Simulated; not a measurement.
# TlF (001): surface energy and levels

Aim: for TlF, find the bulk's equilibrium cell, then compute energy, relaxation and work function or band edges of the (001) face.

Method: DFT PBE, scalar-relativistic, plane waves, PAW.

1 further run of the same task is left out (it didn't finish).

## (1) The system as given

It takes space group Fmmm (No. 69, orthorhombic). Conventional cell: a = 5.180 Å, b = 5.495 Å, c = 6.080 Å, α = 90.00°, β = 90.00°, γ = 90.00°. Around Tl (site symmetry mmm) lie 4 F at 2.59 to 2.75 Å. F (site symmetry mmm) is surrounded by 4 Tl at 2.59 to 2.75 Å.

As a file:

```cif
data_structure
_symmetry_space_group_name_H-M 'P 1'
_symmetry_Int_Tables_number 1
_cell_length_a 4.0976
_cell_length_b 3.9937
_cell_length_c 3.7758
_cell_angle_alpha 63.586
_cell_angle_beta 60.797
_cell_angle_gamma 55.616
_cell_volume 43.27
loop_
_atom_site_label
_atom_site_type_symbol
_atom_site_fract_x
_atom_site_fract_y
_atom_site_fract_z
_atom_site_occupancy
Tl1 Tl 0.00000 0.00000 0.00000 1
F1 F 0.50000 0.50000 0.50000 1
```

Source of the structure: the Crystallography Open Database.

## (2) Probe: one point at the start

File input.yaml:

```yaml
crystal:
  lattice:
    - [0.0, 2.7474993226, 3.0399992505]
    - [2.5899993615, 0.0, 3.0399992505]
    - [2.5899993615, 2.7474993226, 0.0]
  atoms:
    - { symbol: Tl, position: [0.0, 0.0, 0.0] }
    - { symbol: F, position: [0.5, 0.5, 0.5] }
basis:
  ecutwfc: 420
kpoints:
  mp_grid: { grid: [6, 6, 6] }
hamiltonian:
  xc: pbe
scf:
  occupations: { method: gaussian, width: 0.1 }
output:
  forces: true
  stress: true
  eigenvalues: true
```

Started as:

```
dft run input.yaml --threads 2 --pin off --max-ram 5632MiB --backend cpu --events-out ev --progress --plain --runs-dir out
```

Standard output, cut to the lines that bear on the results:

```text
[...]
SCF converged after 6 iterations
Free energy (F): -12253.037053 eV
[...]
E sigma→0 (E₀):  -12253.037053 eV
Fermi energy:    6.665172 eV
[...]
--- Forces (eV/Å), atoms counted from 1 ---
  atom   1  Tl     0.00000000    -0.00000000    -0.00000000
  atom   2  F      0.00000000     0.00000000     0.00000000
[...]
--- Stress (GPa, compression-positive) ---
        7.799860      -0.000000       0.000000
       -0.000000       3.524043       0.000000
        0.000000       0.000000       0.111620
  P = ⅓ Tr σ = 3.8118 GPa (38.118 kbar)
--- Band table (eV; the first three rows and the last of 46) ---
  k-point 0: bands = ["-15.6001", "-3.9480", "-3.8951", "-3.8938", "-3.8827", "-3.7012", "0.7125", "2.6997", "2.9131", "3.0929", "14.3466", "15.6297", "16.4661", "17.9676"]
[...]
```

It took 0.71 s on 2 threads of Arm Neoverse V2, shared host; peak memory 0.3 GiB.

The probe gives pressure 3.8 GPa, largest force 0.00 eV/Å, gap on this mesh 1.93 eV. By this gap the next run takes a mesh of 8×8×8 and a smearing of 0.02 eV.

## (3) The relaxation

Edit input.yaml of step 2 so:

```diff
@@ -11,3 +11,3 @@
 kpoints:
-  mp_grid: { grid: [6, 6, 6] }
+  mp_grid: { grid: [8, 8, 8] }
 hamiltonian:
@@ -15,3 +15,3 @@
 scf:
-  occupations: { method: gaussian, width: 0.1 }
+  occupations: { method: gaussian, width: 0.02 }
 output:
@@ -20 +20,10 @@
   eigenvalues: true
+  write_density: true
+  write_potential: true
+  elf: true
+  volumetric_format: npy
+relax:
+  adjacent_minimum: "off"
+  f_tol: 0.005
+  max_steps: 80
+  cell: { stress_tol: 0.05 }
```

Started as:

```
dft run input.yaml --threads 2 --pin off --max-ram 5632MiB --backend cpu --events-out ev --progress --plain --runs-dir out
```

Standard output:

```text
Warning: RAYON_NUM_THREADS=2 ignored (pool sized by the plan → 2); use --threads N
Engine: dft, aarch64-unknown-linux-gnu
Pseudopotentials: kind: paw
Pseudopotential: Tl, paw, valence charge 13, recommended cutoff 420 eV (normal), Tl.paw
Pseudopotential: F, paw, valence charge 7, recommended cutoff 420 eV (normal), F.paw
Functional definition: PBE
  parameter kappa = 0.804
  parameter beta = 0.06672455060314922
  exchange = pbe_x(kappa = kappa, mu = beta*pi^2/3)
  correlation = pbe_c(beta = beta)
Crystal: 2 atoms, lattice volume = 43.265 Å³
Basis set: ecut = 420 eV, 831 PW (Γ), exchange–correlation on 60×54×54 points (8 copies of the dense FFT grid, shifted against one another)
Bands: 14, of which v1, the nominal top of the filled ones, is band 10 counted from 1 (9 counted from 0)
Symmetry: 8 space group operations
Space group: Fmmm (ITA 69), of the structure as read, at distance tolerance 3.5e-5 Å
k-points: 95 of 512
Non-local potential: Tl, projectors of the file, l = 0: 2, l = 1: 2, l = 2: 2, l = 3: 1
Non-local potential: F, projectors of the file, l = 0: 2, l = 1: 2, l = 2: 1
PAW form: soft (Blöchl's): semilocal exchange-correlation on the pseudo side does not see the compensation charge
PAW one-centre angular grid: Tl, 590 points (default); XC on 64 Gauss nodes
PAW one-centre angular grid: F, 110 points (default); XC on 64 Gauss nodes
Initial density: superposition of atomic densities (neutral atoms: chi_scale 0, normalization atom), corrected by the library's trained network
Initial wavefunctions: pseudopotential atomic-orbital guess
Functional: x = pbe(κ = 0.804, μ = 0.2195149727645171), c = pbe(β = 0.06672455060314922)
SCF iter   1: F=—  HF=-12253.037904 eV  |F-HF|=—  |Δ(HF+E_count)|=         —  Δρ=1.72e-3  dr2=2.49e-4  ethr=1.77e-3  ⟨swp⟩=6.0  Hψ=7187  notcnv=0
preconditioner: auto → none  [insulator: Δε(μ)=1.930 eV  Ē_g=15.388 eV  σ=0.020 eV  W_gap=1.00  n_scr=12 (ndim 8)  ℏωp=25.2 eV  f_vac=0.039  D(μ)=0.00/eV (n_scr^D=0)  ε∞_Penn≈3.7]
SCF iter   2: F=—  HF=-12253.037306 eV  |F-HF|=—  |Δ(HF+E_count)|=   5.98e-4  Δρ=8.13e-4  dr2=5.67e-5  ethr=1.24e-6  ⟨swp⟩=2.0  Hψ=3173  notcnv=0
SCF iter   3: F=—  HF=-12253.037371 eV  |F-HF|=—  |Δ(HF+E_count)|=   6.55e-5  Δρ=4.81e-4  dr2=7.23e-5  ethr=2.84e-7  ⟨swp⟩=2.0  Hψ=2280  notcnv=0
SCF iter   4: F=—  HF=-12253.037355 eV  |F-HF|=—  |Δ(HF+E_count)|=   1.68e-5  Δρ=5.00e-5  dr2=5.39e-7  ethr=2.84e-7  ⟨swp⟩=2.0  Hψ=2276  notcnv=0
iter 5 did not close the SCF: its close was put off for the readings that it lacked (scf_convergence_deferred on its scf_iter line)
SCF iter   5: F=-12253.037355 eV  HF=-12253.037355 eV  |F-HF|=4.83e-8  |Δ(HF+E_count)|=   2.20e-7  Δρ=1.49e-5  dr2=6.55e-8  ethr=2.70e-9  ⟨swp⟩=2.0  Hψ=2201  notcnv=0
SCF iter   6: F=-12253.037355 eV  HF=-12253.037355 eV  |F-HF|=1.99e-9  |Δ(HF+E_count)|=   6.96e-8  Δρ=2.90e-6  dr2=3.24e-9  ethr=3.27e-10  ⟨swp⟩=5.0  Hψ=7114  notcnv=0
SCF 1 converged in 6 iterations: F = -12253.037355 eV  dr2 = 3.24e-9
relax step   1: F+E_penalty+E_count = -12253.03735495 eV  Δ(F+E_penalty+E_count) = +0.000e0 eV  max|allowed force component| = 1.530e-28 eV/Å  Δτ_max = 0.0000 Å  P = +3.808 GPa  Ω = 43.265 Å³  (6 SCF iters, dr2 threshold 1.00e-7 eV, accepted)
Crystal: 2 atoms, lattice volume = 46.704 Å³
Basis set: ecut = 420 eV, 919 PW (Γ), exchange–correlation on 60×54×54 points (8 copies of the dense FFT grid, shifted against one another)
Initial density: handed on by an earlier stage of this run
Initial wavefunctions: those handed on with the density
iter 1 solved again at ethr=2.33e-4 eV; its pass at ethr=3.10e-3 eV (dr2=4.65e-2 eV) is discarded
SCF iter   1: F=—  HF=-12253.111966 eV  |F-HF|=—  |Δ(HF+E_count)|=         —  Δρ=8.73e-3  dr2=4.75e-2  ethr=2.33e-4  ⟨swp⟩=1.0  Hψ=9392  notcnv=0
preconditioner: auto → none  [insulator: Δε(μ)=2.411 eV  Ē_g=15.052 eV  σ=0.020 eV  W_gap=1.00  n_scr=14 (ndim 8)  ℏωp=24.3 eV  f_vac=0.063  D(μ)=0.00/eV (n_scr^D=0)  ε∞_Penn≈3.6]
SCF iter   2: F=—  HF=-12253.106095 eV  |F-HF|=—  |Δ(HF+E_count)|=   5.87e-3  Δρ=1.12e-2  dr2=3.40e-2  ethr=2.33e-4  ⟨swp⟩=2.1  Hψ=2665  notcnv=0
SCF iter   3: F=—  HF=-12253.098246 eV  |F-HF|=—  |Δ(HF+E_count)|=   7.85e-3  Δρ=1.80e-3  dr2=1.01e-3  ethr=1.70e-4  ⟨swp⟩=2.0  Hψ=2695  notcnv=0
SCF iter   4: F=—  HF=-12253.097850 eV  |F-HF|=—  |Δ(HF+E_count)|=   3.96e-4  Δρ=3.50e-4  dr2=2.72e-5  ethr=5.06e-6  ⟨swp⟩=2.8  Hψ=1955  notcnv=0
SCF iter   5: F=—  HF=-12253.097846 eV  |F-HF|=—  |Δ(HF+E_count)|=   3.77e-6  Δρ=5.97e-5  dr2=9.27e-7  ethr=1.36e-7  ⟨swp⟩=2.0  Hψ=2279  notcnv=0
SCF iter   6: F=-12253.097847 eV  HF=-12253.097847 eV  |F-HF|=9.94e-8  |Δ(HF+E_count)|=   1.20e-6  Δρ=1.68e-5  dr2=1.11e-7  ethr=1.00e-9  ⟨swp⟩=9.7  Hψ=9417  notcnv=0
SCF 2 converged in 6 iterations: F = -12253.097847 eV  dr2 = 1.11e-7
relax step   2: F+E_penalty+E_count = -12253.09784706 eV  Δ(F+E_penalty+E_count) = -6.049e-2 eV  max|allowed force component| = 1.562e-28 eV/Å  Δτ_max = 0.0000 Å  P = -0.220 GPa  Ω = 46.704 Å³  energy of the carried Pulay correction = -6.403e-3 eV  (6 SCF iters, dr2 threshold 2.00e-7 eV, accepted)
Crystal: 2 atoms, lattice volume = 46.214 Å³
Basis set: ecut = 420 eV, 909 PW (Γ), exchange–correlation on 60×54×54 points (8 copies of the dense FFT grid, shifted against one another)
iter 1 solved again at ethr=8.10e-6 eV; its pass at ethr=3.10e-3 eV (dr2=1.62e-3 eV) is discarded
SCF iter   1: F=—  HF=-12253.109744 eV  |F-HF|=—  |Δ(HF+E_count)|=         —  Δρ=2.07e-3  dr2=1.58e-3  ethr=8.10e-6  ⟨swp⟩=1.9  Hψ=9790  notcnv=0
preconditioner: auto → none  [insulator: Δε(μ)=2.207 eV  Ē_g=15.035 eV  σ=0.020 eV  W_gap=1.00  n_scr=14 (ndim 8)  ℏωp=24.4 eV  f_vac=0.052  D(μ)=0.00/eV (n_scr^D=0)  ε∞_Penn≈3.6]
SCF iter   2: F=—  HF=-12253.109551 eV  |F-HF|=—  |Δ(HF+E_count)|=   1.93e-4  Δρ=1.91e-3  dr2=1.03e-3  ethr=7.91e-6  ⟨swp⟩=2.0  Hψ=2617  notcnv=0
SCF iter   3: F=—  HF=-12253.109314 eV  |F-HF|=—  |Δ(HF+E_count)|=   2.37e-4  Δρ=5.16e-4  dr2=6.12e-5  ethr=5.13e-6  ⟨swp⟩=2.0  Hψ=2421  notcnv=0
SCF iter   4: F=—  HF=-12253.109295 eV  |F-HF|=—  |Δ(HF+E_count)|=   1.87e-5  Δρ=5.80e-5  dr2=5.96e-7  ethr=3.06e-7  ⟨swp⟩=2.0  Hψ=2118  notcnv=0
SCF iter   5: F=-12253.109295 eV  HF=-12253.109295 eV  |F-HF|=5.53e-8  |Δ(HF+E_count)|=   2.61e-7  Δρ=1.56e-5  dr2=2.67e-8  ethr=1.00e-9  ⟨swp⟩=8.5  Hψ=8982  notcnv=0
SCF 3 converged in 5 iterations: F = -12253.109295 eV  dr2 = 2.67e-8
relax step   3: F+E_penalty+E_count = -12253.10929539 eV  Δ(F+E_penalty+E_count) = -1.145e-2 eV  max|allowed force component| = 3.846e-29 eV/Å  Δτ_max = 0.0000 Å  P = -0.225 GPa  Ω = 46.214 Å³  energy of the carried Pulay correction = -5.585e-3 eV  (5 SCF iters, dr2 threshold 2.00e-7 eV, accepted)
[... from here on, the SCF cycles and remarks between the steps are left out ...]
relax step   4: F+E_penalty+E_count = -12253.11719912 eV  Δ(F+E_penalty+E_count) = -7.904e-3 eV  max|allowed force component| = 1.586e-28 eV/Å  Δτ_max = 0.0000 Å  P = +0.266 GPa  Ω = 44.992 Å³  energy of the carried Pulay correction = -3.474e-3 eV  (6 SCF iters, dr2 threshold 2.00e-7 eV, accepted)
relax step   5: F+E_penalty+E_count = -12253.11725570 eV  Δ(F+E_penalty+E_count) = -5.658e-5 eV  max|allowed force component| = 8.885e-29 eV/Å  Δτ_max = 0.0000 Å  P = -0.005 GPa  Ω = 45.388 Å³  energy of the carried Pulay correction = -4.184e-3 eV  (5 SCF iters, dr2 threshold 2.00e-7 eV, accepted)
relax step   6: F+E_penalty+E_count = -12253.13153606 eV  Δ(F+E_penalty+E_count) = -1.428e-2 eV  max|allowed force component| = 1.026e-28 eV/Å  Δτ_max = 0.0000 Å  P = +0.469 GPa  Ω = 45.388 Å³  stress off target by 9.58e-1 GPa  SCF on the basis re-selected at this cell (its energy is not comparable with the rows above)  (7 SCF iters)
relax step   7: F+E_penalty+E_count = -12253.13279780 eV  Δ(F+E_penalty+E_count) = -1.262e-3 eV  max|allowed force component| = 1.164e-28 eV/Å  Δτ_max = 0.0000 Å  P = +0.016 GPa  Ω = 45.966 Å³  energy of the carried Pulay correction = -1.131e-3 eV  (5 SCF iters, dr2 threshold 2.00e-7 eV, accepted)
relax step   8: F+E_penalty+E_count = -12253.13278842 eV  Δ(F+E_penalty+E_count) = +9.378e-6 eV  max|allowed force component| = 8.835e-29 eV/Å  Δτ_max = 0.0000 Å  P = -0.000 GPa  Ω = 45.986 Å³  energy of the carried Pulay correction = -1.173e-3 eV  (4 SCF iters, dr2 threshold 1.84e-8 eV, accepted)
relax step   9: F+E_penalty+E_count = -12253.13417312 eV  Δ(F+E_penalty+E_count) = -1.385e-3 eV  max|allowed force component| = 8.885e-29 eV/Å  Δτ_max = 0.0000 Å  P = +0.016 GPa  Ω = 45.986 Å³  stress off target by 8.43e-2 GPa  SCF on the basis re-selected at this cell (its energy is not comparable with the rows above)  (5 SCF iters)
relax step  10: F+E_penalty+E_count = -12253.13417449 eV  Δ(F+E_penalty+E_count) = -1.367e-6 eV  max|allowed force component| = 1.201e-29 eV/Å  Δτ_max = 0.0000 Å  P = +0.002 GPa  Ω = 46.005 Å³  energy of the carried Pulay correction = -3.564e-5 eV  (4 SCF iters, dr2 threshold 1.78e-8 eV, accepted)
iter 1 solved again at ethr=6.64e-8 eV; its pass at ethr=3.10e-3 eV (dr2=1.33e-5 eV) is discarded
SCF iter   1: F=—  HF=-12253.134232 eV  |F-HF|=—  |Δ(HF+E_count)|=         —  Δρ=1.54e-5  dr2=1.17e-8  ethr=6.64e-8  ⟨swp⟩=3.0  Hψ=11276  notcnv=0
preconditioner: auto → none  [insulator: Δε(μ)=2.249 eV  Ē_g=15.050 eV  σ=0.020 eV  W_gap=1.00  n_scr=14 (ndim 8)  ℏωp=24.5 eV  f_vac=0.044  D(μ)=0.00/eV (n_scr^D=0)  ε∞_Penn≈3.6]
SCF iter   2: F=—  HF=-12253.134218 eV  |F-HF|=—  |Δ(HF+E_count)|=   1.35e-5  Δρ=7.45e-6  dr2=3.96e-9  ethr=5.85e-11  ⟨swp⟩=2.0  Hψ=2280  notcnv=0
SCF iter   3: F=—  HF=-12253.134218 eV  |F-HF|=—  |Δ(HF+E_count)|=   1.80e-7  Δρ=3.95e-6  dr2=2.78e-9  ethr=1.98e-11  ⟨swp⟩=2.0  Hψ=2277  notcnv=0
SCF iter   4: F=-12253.134218 eV  HF=-12253.134218 eV  |F-HF|=4.58e-10  |Δ(HF+E_count)|=   3.04e-8  Δρ=3.64e-7  dr2=1.12e-11  ethr=1.00e-12  ⟨swp⟩=4.0  Hψ=6251  notcnv=0
SCF 11 converged in 4 iterations: F = -12253.134218 eV  dr2 = 1.12e-11
relax step  11: F+E_penalty+E_count = -12253.13421831 eV  Δ(F+E_penalty+E_count) = -4.383e-5 eV  max|allowed force component| = 2.445e-29 eV/Å  Δτ_max = 0.0000 Å  P = +0.002 GPa  Ω = 46.005 Å³  stress off target by 1.80e-2 GPa  SCF on the basis re-selected at this cell (its energy is not comparable with the rows above)  (4 SCF iters)
basis re-selected at this cell: Δ(F+E_penalty+E_count) = -4.383e-5 eV, ΔP = +0.000 GPa vs the last step (what re-selecting the basis moved, of the pressure what is left beyond the Pulay correction that the steps carried, after the strain that the cell walked since its last selection, with what the two solves' SCF thresholds leave and, on support functions, any second-order correction that the steps lacked; it is no measure of the basis error at this ecutwfc). This SCF's stress stands 1.80e-2 GPa from its target on what of the cell is left free (relax.cell.stress_tol is 5.00e-2 GPa) and its largest allowed force component is 2.45e-29 eV/Å (relax.f_tol is 5.00e-3 eV/Å): within both
SCF converged after 4 iterations
Free energy (F): -12253.134218 eV
Harris-Foulkes:  -12253.134218 eV  (|F-HF|=4.58e-10)
Internal energy: -12253.134218 eV  (E = F + TS)
E sigma→0 (E₀):  -12253.134218 eV
Fermi energy:    5.811299 eV
--- Per-component energies (eV) ---
  E_band       = -59.991389
  E_kinetic    = 536.991932
  E_local      = -1575.314130  (includes V_loc(G=0)·N_el)
  E_nonlocal   = 391.338990
  E_hartree    = 583.042993
  E_xc         = -311.077392
  E_vxc        = -244.570657  (∫ρ·V_xc dr)
  E_paw        = -10361.897996  (= ΣΔE_a)
  E_vpaw       = -334.525578  (= ΣTr[D̂ρ^β])
  E_aug_tail   = 0.002089  (compensation charges beyond the density's cutoff)
  E_ewald      = -1516.220705
  E_smearing   = -0.000000  (= −TS)
  E_closure    = 0.000000  (closes the sum)
  Σ components = -12253.134218   (vs F -12253.134218, Δ=0.00e0)
--- Forces (eV/Å), atoms counted from 1 ---
  atom   1  Tl    -0.00000000     0.00000000    -0.00000000
  atom   2  F      0.00000000     0.00000000    -0.00000000
  max |Σ_I F_I| component: 5.21e-29 eV/Å
--- Stress (GPa, compression-positive) ---
        0.018001      -0.000000       0.000000
       -0.000000      -0.000622       0.000000
        0.000000       0.000000      -0.011107
  P = ⅓ Tr σ = 0.0021 GPa (0.021 kbar)
--- Band table (eV; the first three rows and the last of 95) ---
  k-point 0: bands = ["-15.9518", "-4.6850", "-4.6850", "-4.6849", "-4.5806", "-4.5794", "0.0435", "2.5239", "2.5255", "2.5265", "14.1634", "14.1680", "14.1760", "17.0500"]
  k-point 1: bands = ["-15.9437", "-4.6866", "-4.6749", "-4.6748", "-4.5880", "-4.5870", "0.0093", "2.5533", "2.5545", "2.7443", "12.4631", "13.7324", "13.7405", "16.3070"]
  k-point 2: bands = ["-15.9241", "-4.6942", "-4.6713", "-4.6709", "-4.5841", "-4.5839", "-0.0297", "2.6251", "2.6255", "3.3235", "9.9800", "12.9192", "12.9283", "15.9345"]
  k-point 94: bands = ["-15.8990", "-4.7676", "-4.5731", "-4.5235", "-4.5228", "-4.5144", "1.5533", "2.2161", "2.2187", "2.2311", "8.7315", "11.6704", "11.6738", "13.7150"]
--- Relaxed structure (8 steps of the walk, 8 accepted, 3 SCFs on fresh bases) ---
  F+E_penalty+E_count = -12253.13421831 eV   max|allowed force component| = 2.445e-29 eV/Å   (the final SCF, on the basis selected at the relaxed cell)
  cell:  # Å, volume = 46.0050 Å³
    - [4.642573831564322e-34, 2.844236358968188, 2.8453062561649904]
    - [2.8423668537100686, -6.32854516381855e-33, 2.8453062561649904]
    - [2.8423668537100686, 2.844236358968188, -2.513724802949702e-32]
  atoms:
    - { symbol: Tl, position: [-1.0734537473996141e-33, 1.0724329231064305e-33, 5.007679217069385e-33] }
    - { symbol: F, position: [0.5, 0.5, 0.5] }
```

It took 17 s on 2 threads of Arm Neoverse V2, shared host; peak memory 0.36 GiB.

The steps of the relaxation:

```csv
step,E - E(step 1) (eV/cell),largest force component (eV/Å),pressure (GPa),volume (Å³)
1,0.0000,0.0000,3.81,43.27
2,-0.0605,0.0000,-0.22,46.70
3,-0.0719,0.0000,-0.22,46.21
4,-0.0798,0.0000,0.27,44.99
5,-0.0799,0.0000,0.00,45.39
6,-0.0942,0.0000,0.47,45.39
7,-0.0954,0.0000,0.02,45.97
8,-0.0954,0.0000,0.00,45.99
9,-0.0968,0.0000,0.02,45.99
10,-0.0968,0.0000,0.00,46.00
11,-0.0969,0.0000,0.00,46.00
```

Step 1 is the start. Steps 6, 9, 11 each repeat the geometry before them on a plane-wave basis chosen anew, so the energy can jump there without any move.

Lengths and angles in the start's conventional setting:

|  | before | after | change |
| --- | --- | --- | --- |
| a (Å) | 5.180 | 5.685 | +9.7 % |
| b (Å) | 5.495 | 5.688 | +3.5 % |
| c (Å) | 6.080 | 5.691 | -6.4 % |
| volume (Å³/atom) | 21.63 | 23.00 | +6.3 % |
| shortest distance (Å) | 2.590 | 2.842 | +9.7 % |
| space group (0.01 Å) | Fmmm | Fm-3m | changed |

The run keeps the 8 symmetry operations of the start, so it could not have lowered the symmetry.

Axes a, b and c in the maps are those of this run's conventional cell (a, b, c = 5.685, 5.688, 5.691 Å).

Density in a lattice plane of the grid's cell (edges 5.68 and 5.69 Å, at 0.000 of the third edge), which holds Tl and F.

Ten even steps from '0' (0.03 e/Å³) to '9' (12.77 e/Å³):
```
542100000025752000000124
221000000001110000000012
000000000000000000000000
000000000000000000000000
000000000000000000000000
000000000000000000000000
000000000000000000000000
110000000012221000000001
752000000124542100000025
983000000135753100000038
752000000124542100000025
110000000012221000000001
000000000000000000000000
000000000000000000000000
000000000000000000000000
000000000000000000000000
000000000000000000000000
221000000001110000000012
542100000025752000000124
753100000038983000000135
```
Columns run along the first of these edges and rows up along the second, over one cell in 24 and 20 even steps from the bottom left corner. Atoms in the plane (fractional): Tl at (0.00, 0.00), Tl at (0.50, 0.50), F at (0.00, 0.50), F at (0.50, 1.00).

ELF in the same plane.

Ten even steps from '0' (0.03) to '9' (0.81):
```
002453104899899840135420
234542103799999730124543
555432001356765310023455
333321000001110000012333
111000000011111000000011
110000012333333321000001
765310023455555432001356
999730124543234542103799
899840135420002453104899
579951135410401453115997
899840135420002453104899
999730124543234542103799
765310023455555432001356
110000012333333321000001
111000000011111000000011
333321000001110000012333
555432001356765310023455
234542103799999730124543
002453104899899840135420
401453115997579951135410
```
Columns run along the first of these edges and rows up along the second, over one cell in 24 and 20 even steps from the bottom left corner. Atoms in the plane (fractional): Tl at (0.00, 0.00), Tl at (0.50, 0.50), F at (0.00, 0.50), F at (0.50, 1.00).

Both are smooth fields of the valence electrons: close to the nuclei they are not physical.

Maxima of ELF outside the ion cores: 0.81 in the shell around F, 0.6 Å from F.

[end of part 1 of 4]
